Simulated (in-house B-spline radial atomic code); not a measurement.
# Dy¹⁴⁺: ionisation energy by several methods

Aim: the ionisation energy of Dy¹⁴⁺ by several methods, each as the difference of two self-consistent energies (Dy¹⁴⁺ and the next ion, [Kr] 4d10 4f5).

Method: Dirac-Coulomb, several functionals; spherical all-electron atom at the radial basis limit. Code: in-house B-spline radial atomic code version 1.

### Step 1. Starting point

* element: dysprosium (Z = 66)
* charge: +14
* electrons: 52
* configuration: [Kr] 4d10 4f4 5s2
* nucleus: Fermi, rms radius 5.222 fm

Outer shells as boxes (Hund's rule):

[Kr] 4d10 4f4 5s2
```
[Kr] core
4d [↑↓][↑↓][↑↓][↑↓][↑↓]
4f [↑ ][↑ ][↑ ][↑ ][  ][  ][  ]
5s [↑↓]
```

The boxes only draw the filling; these runs are spin-restricted and spherical.

### Step 2. BLYP, a GGA

Settings of the run:

```ini
Z = 66
electrons = 52.0
configuration = [Kr] 4d10 4f4 5s2
hamiltonian = dirac
method = b88,lyp
spin_polarised = False
nucleus = fermi
rms_radius = 5.2218
mass_number = 164
atomic_mass = 163.929180819
speed_of_light = 137.035999084
```

Main fields of the result record, rounded:

```text
{
  "status": "converged",
  "scf [iteration, energy, orbital gradient]": [
    [1, -12039.1061745, 2.69],
    [2, -12086.174244, 1.34],
    [3, -12104.5294888, 0.355],
    [4, -12105.8990239, 0.0837],
    [5, -12105.9504704, 0.0466],
    [6, -12105.9765877, 0.00347],
    [7, -12105.9766375, 0.00011],
    [8, -12105.9766377, 2.86e-06],
    [9, -12105.9766377, 5.65e-08]
  ],
  "energy [hartree]": {"total": -12105.9766377, "kinetic": 13284.727272, "nuclear": -29256.182109, "coulomb": 4119.36339036, "xc": -253.885191072},
  "breit [hartree]": {"gaunt": 12.90517, "retardation": -1.359975, "frequency_dependence": -0.1819426},
  "qed [hartree]": {"self_energy": 9.115237, "uehling": -1.516187, "wichmann_kroll": 0.0503238},
  "recoil [hartree]": 0.02597166,
  "total_with_corrections [hartree]": -12086.9380437,
  "orbitals [hartree, bohr; first row names the columns]": [
    ["name", "occ", "eps", "<r>", "<r^2>", "<1/r>", "r_max", "density_at_nucleus", "small_component", "breit_shift", "self_energy", "hyperfine_A/g_I (MHz)"],
    ["1s1/2", 2.0, -1980.9638, 0.021118, 0.00060946, 74.556, 0.013374, 293970.0, 0.060725, 6.1326, 3.7039, 104220000.0],
    ["2s1/2", 2.0, -339.18427, 0.089232, 0.0094633, 17.858, 0.076216, 39211.0, 0.013484, 0.77127, 0.51378, 13246000.0],
    ["2p1/2", 2.0, -323.17365, 0.074377, 0.0068468, 17.838, 0.057396, 1818.4, 0.013544, 1.2072, 0.021531, 4202000.0],
    ["2p3/2", 4.0, -293.7625, 0.081438, 0.0080738, 15.618, 0.063421, "-", 0.012496, 0.85468, 0.057128, 529380.0],
    ["3s1/2", 2.0, -84.420147, 0.23404, 0.062722, 6.526, 0.21569, 8508.6, 0.0043117, 0.16696, 0.11502, 2853900.0],
    ["3p1/2", 2.0, -77.430911, 0.22371, 0.05822, 6.4421, 0.20307, 437.31, 0.0042539, 0.24807, 0.0079683, 892190.0],
    ["3p3/2", 4.0, -71.319625, 0.23702, 0.065137, 5.8785, 0.21571, "-", 0.0039601, 0.17563, 0.014399, 112300.0],
    ["3d3/2", 4.0, -59.286971, 0.20955, 0.051645, 5.7583, 0.17088, "-", 0.0038383, 0.14259, -0.00087909, 56894.0],
    ["3d5/2", 6.0, -57.953712, 0.21368, 0.053567, 5.6194, 0.17442, "-", 0.0037544, 0.11252, 0.0025731, 22776.0],
    ["4s1/2", 2.0, -25.404826, 0.52063, 0.30557, 2.783, 0.49066, 2125.7, 0.0014364, 0.042168, 0.028654, 711780.0],
    ["4p1/2", 2.0, -22.617766, 0.52819, 0.3168, 2.685, 0.49284, 106.93, 0.0013641, 0.058886, 0.0018869, 212590.0],
    ["4p3/2", 4.0, -21.172403, 0.55549, 0.34995, 2.4975, 0.5184, "-", 0.0012642, 0.041033, 0.0033841, 26641.0],
    ["4d3/2", 4.0, -16.546355, 0.57367, 0.37883, 2.3114, 0.51901, "-", 0.0011141, 0.028687, -0.00014152, 11867.0],
    ["4d5/2", 6.0, -16.271142, 0.58236, 0.39012, 2.2668, 0.52691, "-", 0.0010881, 0.022154, 0.0005703, 4739.7],
    ["4f5/2", 1.7143, -10.614772, 0.61772, 0.44975, 1.9466, 0.4902, "-", 0.00082206, 0.010358, -0.00011098, 1827.6],
    ["4f7/2", 2.2857, -10.563042, 0.62173, 0.45534, 1.9323, 0.49354, "-", 0.0008135, 0.007509, 8.6336e-05, 993.56],
    ["5s1/2", 2.0, -10.638242, 1.065, 1.2618, 1.2947, 1.0285, 565.88, 0.00048052, 0.011327, 0.0076228, 189410.0]
  ],
  "sum_r [bohr^k]": {"-1": 443.2902, "1": 19.39747, "2": 11.93243},
  "density_at_nucleus [bohr^-3]": 693493.2,
  "ionisation_energy [hartree]": 11.0343188,
  "ionisation_energy_with_corrections [hartree]": 11.0052934
}
```

It took 1.6 s on 1 thread, shared host.

The run also solves the next ion with the same method; the record keeps the difference, ionisation_energy.

### Step 3. OLYP, a GGA

The settings differ from step 2 so:

```diff
@@ -4,3 +4,3 @@
 hamiltonian = dirac
-method = b88,lyp
+method = optx,lyp
 spin_polarised = False
```

Results of the run:

```text
{
  "status": "converged",
  "iterations": 9,
  "energy [hartree]": {"total": -12109.3626309, "kinetic": 13287.5374888, "nuclear": -29262.5175801, "coulomb": 4123.03242747, "xc": -257.414967053},
  "breit [hartree]": {"gaunt": 12.90648, "retardation": -1.360461, "frequency_dependence": -0.1818671},
  "qed [hartree]": {"self_energy": 9.110847, "uehling": -1.515344, "wichmann_kroll": 0.05029881},
  "recoil [hartree]": 0.02597265,
  "total_with_corrections [hartree]": -12090.3267001,
  "orbitals [hartree, bohr; first row names the columns]": [
    ["name", "occ", "eps", "<r>"],
    ["1s1/2", 2.0, -1980.6122, 0.021121],
    ["2s1/2", 2.0, -339.3674, 0.089235],
    ["2p1/2", 2.0, -323.35573, 0.074385],
    ["2p3/2", 4.0, -293.96221, 0.08144],
    ["3s1/2", 2.0, -84.531812, 0.23398],
    ["3p1/2", 2.0, -77.546226, 0.22363],
    ["3p3/2", 4.0, -71.432515, 0.23693],
    ["3d3/2", 4.0, -59.426826, 0.2094],
    ["3d5/2", 6.0, -58.091063, 0.21353],
    ["4s1/2", 2.0, -25.471779, 0.5204],
    ["4p1/2", 2.0, -22.68402, 0.52787],
    ["4p3/2", 4.0, -21.238096, 0.55501],
    ["4d3/2", 4.0, -16.611873, 0.57262],
    ["4d5/2", 6.0, -16.335843, 0.58123],
    ["4f5/2", 1.7143, -10.665808, 0.61477],
    ["4f7/2", 2.2857, -10.613586, 0.61873],
    ["5s1/2", 2.0, -10.618278, 1.063]
  ],
  "sum_r [bohr^k]": {"-1": 443.3862, "1": 19.36553, "2": 11.88457},
  "ionisation_energy [hartree]": 10.9358975,
  "ionisation_energy_with_corrections [hartree]": 10.906679
}
```

Wall time 1.6 s (1 thread, shared host).

### Step 4. The ladder

| method | rung | total energy (hartree) | ΔSCF (eV) | with Breit, QED, recoil (eV) | −ε highest (eV) | corrected ΔSCF less tabulated (eV) |
| --- | --- | --- | --- | --- | --- | --- |
| BLYP | GGA | -12105.9766 | 300.26 | 299.47 | 287.44 (4f7/2) | -0.53 |
| OLYP | GGA | -12109.3626 | 297.58 | 296.79 | 288.81 (4f7/2) | -3.21 |

What this shows: The tabulated ionisation energy is 300 ± 15 eV (tabulated theoretical; NIST Atomic Spectra Database). BLYP comes nearest (-0.53 eV) and OLYP is farthest (-3.21 eV, 1.1 %). The table's own uncertainty is as large as these misses, so the order means little. 

Members of this set that are not shown: 2 used exact exchange with fractional occupations of an open shell, which is unsound here.

Cost against accuracy (CPU time on one thread of a shared host; * marks runs that also wrote radial tables):

| method | CPU time | miss (eV) |
| --- | --- | --- |
| BLYP | 1.6 s | -0.53 |
| OLYP | 1.6 s | -3.21 |
